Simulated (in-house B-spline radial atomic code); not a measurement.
# Bi⁵⁴⁺: excited configurations

Wanted: excitation energies of Bi⁵⁴⁺ as differences of total energies (ΔSCF).

The numbers are computed with in-house B-spline radial atomic code version 1 (Dirac-Hartree-Fock, average of configuration, Fermi nucleus, basis-set limit), except any that are marked as measured or tabulated.

### Step 1. The atom as given

- element: bismuth (Z = 83)
- charge: +54
- electrons: 29
- configuration: [Ar] 3d10 4s1
- Hamiltonian: Dirac-Coulomb
- nucleus: Fermi, rms radius 5.521 fm

Outer shells as boxes (Hund's rule):

[Ar] 3d10 4s1
```
[Ar] core
3d [↑↓][↑↓][↑↓][↑↓][↑↓]
4s [↑ ]
```

The boxes draw the filling by Hund's rule, which heavy ions in jj coupling don't follow; these runs average over all states of the configuration.

The run's settings:

```ini
Z = 83
electrons = 29.0
configuration = [Ar] 3d10 4s1
hamiltonian = dirac
method = hf
spin_polarised = False
nucleus = fermi
rms_radius = 5.5211
mass_number = 209
atomic_mass = 208.980398599
speed_of_light = 137.035999084
```

This reference run was done before. Its total energy is -19274.787734 hartree, and its levels are (the highest eight at most):

| orbital | occupation | energy (eV) | <r> (bohr) |
| --- | --- | --- | --- |
| 2p1/2 | 2 | -18906.6 | 0.05382 |
| 2p3/2 | 4 | -16571.4 | 0.06276 |
| 3s1/2 | 2 | -6935.98 | 0.1674 |
| 3p1/2 | 2 | -6644.09 | 0.1580 |
| 3p3/2 | 4 | -6089.97 | 0.1729 |
| 3d3/2 | 4 | -5636.05 | 0.1497 |
| 3d5/2 | 6 | -5518.00 | 0.1543 |
| 4s1/2 | 1 | -3407.42 | 0.3313 |

### Step 2. [Ar] 3d9 4s1 6g1

Changes to the settings of step 1:

```diff
@@ -2,3 +2,3 @@
 electrons = 29.0
-configuration = [Ar] 3d10 4s1
+configuration = [Ar] 3d9 4s1 6g1
 hamiltonian = dirac
```

Main fields of the result record, rounded:

```text
{
  "status": "converged",
  "scf [iteration, energy, orbital gradient]": [
    [1, -19010.7683603, 8.38],
    [2, -19111.3259631, 1.2],
    [3, -19112.5278496, 0.528],
    [4, -19112.7621148, 0.234],
    [5, -19112.8176375, 0.0258],
    [6, -19112.8184625, 0.000104],
    [7, -19112.8184625, 2.29e-06],
    [8, -19112.8184625, 3.74e-08]
  ],
  "energy [hartree]": {"total": -19112.8184625, "kinetic": 22646.6400624, "nuclear": -44661.427902, "coulomb": 3165.96621456, "exact_exchange": -263.996837461},
  "breit [hartree]": {"gaunt": 26.85602, "retardation": -2.731881, "frequency_dependence": -0.5787918},
  "qed [hartree]": {"self_energy": 21.92287, "uehling": -4.73806, "wichmann_kroll": 0.2216588},
  "recoil [hartree]": 0.0320978,
  "total_with_corrections [hartree]": -19071.8345484,
  "orbitals [hartree, bohr; first row names the columns]": [
    ["name", "occ", "eps", "<r>"],
    ["1s1/2", 2.0, -3469.1998, 0.015791],
    ["2s1/2", 2.0, -724.35522, 0.065556],
    ["2p1/2", 2.0, -700.04862, 0.053785],
    ["2p3/2", 4.0, -614.14975, 0.062708],
    ["3s1/2", 2.0, -258.44185, 0.16677],
    ["3p1/2", 2.0, -247.8024, 0.15732],
    ["3p3/2", 4.0, -227.22789, 0.17201],
    ["3d3/2", 3.6, -211.10593, 0.14873],
    ["3d5/2", 5.4, -206.70534, 0.15323],
    ["4s1/2", 1.0, -127.06113, 0.32873],
    ["6g7/2", 0.44444, -42.424711, 0.78772],
    ["6g9/2", 0.55556, -42.364766, 0.78932]
  ],
  "sum_r [bohr^k]": {"-1": 538.154, "1": 4.337506, "2": 1.358632},
  "energy_minus_base [hartree]": 161.969271,
  "energy_minus_base_with_corrections [hartree]": 161.76924
}
```

Run time: 0.7 s. Hardware: 1 thread, shared host.

energy_minus_base is the energy less that of the reference run.

### Step 3. Configuration [Ar] 3d9 4s1 7f1

Changes to the settings of step 2:

```diff
@@ -2,3 +2,3 @@
 electrons = 29.0
-configuration = [Ar] 3d9 4s1 6g1
+configuration = [Ar] 3d9 4s1 7f1
 hamiltonian = dirac
```

From the record:

```text
{
  "status": "converged",
  "scf [iteration, energy, orbital gradient]": [
    [1, -19000.18869, 8.38],
    [2, -19100.7387438, 1.2],
    [3, -19101.9398169, 0.529],
    [4, -19102.1739902, 0.234],
    [5, -19102.2295054, 0.0258],
    [6, -19102.2303296, 0.000107],
    [7, -19102.2303296, 2.23e-06],
    [8, -19102.2303296, 3.64e-08]
  ],
  "energy [hartree]": {"total": -19102.2303296, "kinetic": 22636.0758654, "nuclear": -44628.8421035, "coulomb": 3154.60371638, "exact_exchange": -264.067807821},
  "breit [hartree]": {"gaunt": 26.85941, "retardation": -2.73279, "frequency_dependence": -0.5787636},
  "qed [hartree]": {"self_energy": 21.92276, "uehling": -4.738044, "wichmann_kroll": 0.2216581},
  "recoil [hartree]": 0.03205517,
  "total_with_corrections [hartree]": -19061.2440453,
  "orbitals [hartree, bohr; first row names the columns]": [
    ["name", "occ", "eps", "<r>"],
    ["1s1/2", 2.0, -3469.5917, 0.015791],
    ["2s1/2", 2.0, -724.74668, 0.065556],
    ["2p1/2", 2.0, -700.43968, 0.053785],
    ["2p3/2", 4.0, -614.54127, 0.062709],
    ["3s1/2", 2.0, -258.86253, 0.16678],
    ["3p1/2", 2.0, -248.22036, 0.15733],
    ["3p3/2", 4.0, -227.64992, 0.17202],
    ["3d3/2", 3.6, -211.52083, 0.14874],
    ["3d5/2", 5.4, -207.12141, 0.15324],
    ["4s1/2", 1.0, -127.47386, 0.32864],
    ["7f5/2", 0.42857, -31.854979, 1.1841],
    ["7f7/2", 0.57143, -31.764547, 1.188]
  ],
  "sum_r [bohr^k]": {"-1": 537.7614, "1": 4.735301, "2": 2.249129},
  "energy_minus_base [hartree]": 172.557404,
  "energy_minus_base_with_corrections [hartree]": 172.359743
}
```

Wall time 0.66 s (1 thread, shared host).

### Step 4. [Ne] 3s2 3p5 3d10 4s1 4d1

Changes to the settings of step 3:

```diff
@@ -2,3 +2,3 @@
 electrons = 29.0
-configuration = [Ar] 3d9 4s1 7f1
+configuration = [Ne] 3s2 3p5 3d10 4s1 4d1
 hamiltonian = dirac
```

From the record:

```text
{
  "status": "converged",
  "scf [iteration, energy, orbital gradient]": [
    [1, -19046.7534921, 9.53],
    [2, -19149.2098213, 1.35],
    [3, -19150.9024214, 0.583],
    [4, -19151.220711, 0.251],
    [5, -19151.2922057, 0.0343],
    [6, -19151.293616, 0.000256],
    [7, -19151.2936161, 2.37e-06],
    [8, -19151.2936161, 3.29e-08]
  ],
  "energy [hartree]": {"total": -19151.2936161, "kinetic": 22661.4810972, "nuclear": -44773.8688837, "coulomb": 3225.14313135, "exact_exchange": -264.048960931},
  "breit [hartree]": {"gaunt": 26.72006, "retardation": -2.716223, "frequency_dependence": -0.5632237},
  "qed [hartree]": {"self_energy": 21.87942, "uehling": -4.734252, "wichmann_kroll": 0.22144},
  "recoil [hartree]": 0.03200533,
  "total_with_corrections [hartree]": -19110.4543888,
  "orbitals [hartree, bohr; first row names the columns]": [
    ["name", "occ", "eps", "<r>"],
    ["1s1/2", 2.0, -3467.4828, 0.015789],
    ["2s1/2", 2.0, -721.90228, 0.065559],
    ["2p1/2", 2.0, -697.63216, 0.053828],
    ["2p3/2", 4.0, -611.6928, 0.062777],
    ["3s1/2", 2.0, -256.21269, 0.16706],
    ["3p1/2", 1.6667, -245.92148, 0.15754],
    ["3p3/2", 3.3333, -225.45611, 0.17227],
    ["3d3/2", 4.0, -208.88852, 0.14911],
    ["3d5/2", 6.0, -204.52493, 0.15362],
    ["4s1/2", 1.0, -125.88985, 0.32993],
    ["4d3/2", 0.4, -107.87864, 0.32988],
    ["4d5/2", 0.6, -106.38971, 0.33544]
  ],
  "sum_r [bohr^k]": {"-1": 539.5087, "1": 3.8737, "2": 0.7817268},
  "energy_minus_base [hartree]": 123.494118,
  "energy_minus_base_with_corrections [hartree]": 123.149399
}
```

It took 0.51 s on 1 thread, shared host.

### Step 5. [Ar] 3d10 4f1

Changes to the settings of step 4:

```diff
@@ -2,3 +2,3 @@
 electrons = 29.0
-configuration = [Ne] 3s2 3p5 3d10 4s1 4d1
+configuration = [Ar] 3d10 4f1
 hamiltonian = dirac
```

From the record:

```text
{
  "status": "converged",
  "scf [iteration, energy, orbital gradient]": [
    [1, -19145.0472846, 9.17],
    [2, -19246.2254582, 1.17],
    [3, -19247.6409359, 0.506],
    [4, -19247.910809, 0.22],
    [5, -19247.9729106, 0.0279],
    [6, -19247.9739854, 0.000111],
    [7, -19247.9739854, 3.21e-06],
    [8, -19247.9739854, 4e-08]
  ],
  "energy [hartree]": {"total": -19247.9739854, "kinetic": 22758.7418549, "nuclear": -45028.7735245, "coulomb": 3296.03898175, "exact_exchange": -273.981297522},
  "breit [hartree]": {"gaunt": 27.0017, "retardation": -2.756658, "frequency_dependence": -0.5802547},
  "qed [hartree]": {"self_energy": 21.80249, "uehling": -4.712532, "wichmann_kroll": 0.2205103},
  "recoil [hartree]": 0.03185712,
  "total_with_corrections [hartree]": -19206.9668671,
  "orbitals [hartree, bohr; first row names the columns]": [
    ["name", "occ", "eps", "<r>"],
    ["1s1/2", 2.0, -3464.1873, 0.015791],
    ["2s1/2", 2.0, -719.16558, 0.065589],
    ["2p1/2", 2.0, -694.90263, 0.053806],
    ["2p3/2", 4.0, -609.0306, 0.062746],
    ["3s1/2", 2.0, -254.584, 0.16748],
    ["3p1/2", 2.0, -243.95524, 0.15803],
    ["3p3/2", 4.0, -223.58795, 0.17287],
    ["3d3/2", 4.0, -206.95104, 0.14972],
    ["3d5/2", 6.0, -202.60694, 0.15428],
    ["4f5/2", 0.42857, -98.646712, 0.30364],
    ["4f7/2", 0.57143, -98.22673, 0.306]
  ],
  "sum_r [bohr^k]": {"-1": 542.5795, "1": 3.693438, "2": 0.6729492},
  "energy_minus_base [hartree]": 26.8137484,
  "energy_minus_base_with_corrections [hartree]": 26.6369208
}
```

Wall time 0.52 s (1 thread, shared host).

### Step 6. Configuration [Ar] 3d10 8s1

Changes to the settings of step 5:

```diff
@@ -2,3 +2,3 @@
 electrons = 29.0
-configuration = [Ar] 3d10 4f1
+configuration = [Ar] 3d10 8s1
 hamiltonian = dirac
```

From the record:

```text
{
  "status": "converged",
  "scf [iteration, energy, orbital gradient]": [
    [1, -19072.9666883, 9.18],
    [2, -19174.9638759, 1.16],
    [3, -19176.2795488, 0.506],
    [4, -19176.5336679, 0.221],
    [5, -19176.5931267, 0.027],
    [6, -19176.5940751, 0.000132],
    [7, -19176.5940751, 2.7e-06],
    [8, -19176.5940751, 4.34e-08]
  ],
  "energy [hartree]": {"total": -19176.5940752, "kinetic": 22689.8028859, "nuclear": -44815.1437598, "coulomb": 3221.62195658, "exact_exchange": -272.875157793},
  "breit [hartree]": {"gaunt": 26.98125, "retardation": -2.749421, "frequency_dependence": -0.5803596},
  "qed [hartree]": {"self_energy": 21.81542, "uehling": -4.715118, "wichmann_kroll": 0.2206267},
  "recoil [hartree]": 0.03188529,
  "total_with_corrections [hartree]": -19135.5897882,
  "orbitals [hartree, bohr; first row names the columns]": [
    ["name", "occ", "eps", "<r>"],
    ["1s1/2", 2.0, -3466.8222, 0.015791],
    ["2s1/2", 2.0, -721.86787, 0.06559],
    ["2p1/2", 2.0, -697.58869, 0.053808],
    ["2p3/2", 4.0, -611.72564, 0.062748],
    ["3s1/2", 2.0, -257.17046, 0.16732],
    ["3p1/2", 2.0, -246.55072, 0.15788],
    ["3p3/2", 4.0, -226.13897, 0.17265],
    ["3d3/2", 4.0, -209.54902, 0.14951],
    ["3d5/2", 6.0, -205.19582, 0.15405],
    ["8s1/2", 1.0, -27.017953, 1.527]
  ],
  "sum_r [bohr^k]": {"-1": 540.0057, "1": 4.911734, "2": 3.166625},
  "energy_minus_base [hartree]": 98.1936587,
  "energy_minus_base_with_corrections [hartree]": 98.0139997
}
```

It took 0.44 s on 1 thread, shared host.

### Step 7. Energies above the reference

| net move | configuration | energy above the reference (eV) | with Breit, QED, recoil (eV) | largest <r> (bohr) |
| --- | --- | --- | --- | --- |
| 4s → 4f | [Ar] 3d10 4f1 | 729.64 | 724.83 | 0.306 |
| 4s → 8s | [Ar] 3d10 8s1 | 2671.99 | 2667.10 | 1.53 |
| 3p → 4d | [Ne] 3s2 3p5 3d10 4s1 4d1 | 3360.45 | 3351.07 | 0.335 |
| 3d → 6g | [Ar] 3d9 4s1 6g1 | 4407.41 | 4401.97 | 0.789 |
| 3d → 7f | [Ar] 3d9 4s1 7f1 | 4695.53 | 4690.15 | 1.19 |

Quantum defects of the promoted electron, δ = n − ζ/√(−2ε) with ζ = 55 and ε its orbital energy in hartree:

| promotion | δ |
| --- | --- |
| 4s → 8s | 0.518 |
| 3d → 6g | 0.027 |
| 3d → 7f | 0.104 |

**Reading.** The energies run from 729.64 eV (4s → 4f) to 4695.53 eV (3d → 7f). Koopmans' estimate of the ionisation threshold is 3407.42 eV; 2 configurations exceed it by over 2 % and could autoionise. Of those tabulated, the defect is largest for 8s (0.52) and least for 6g (0.03); at this charge much of the defect is relativistic. These are averages over configurations, without correlation, not spectroscopic levels.
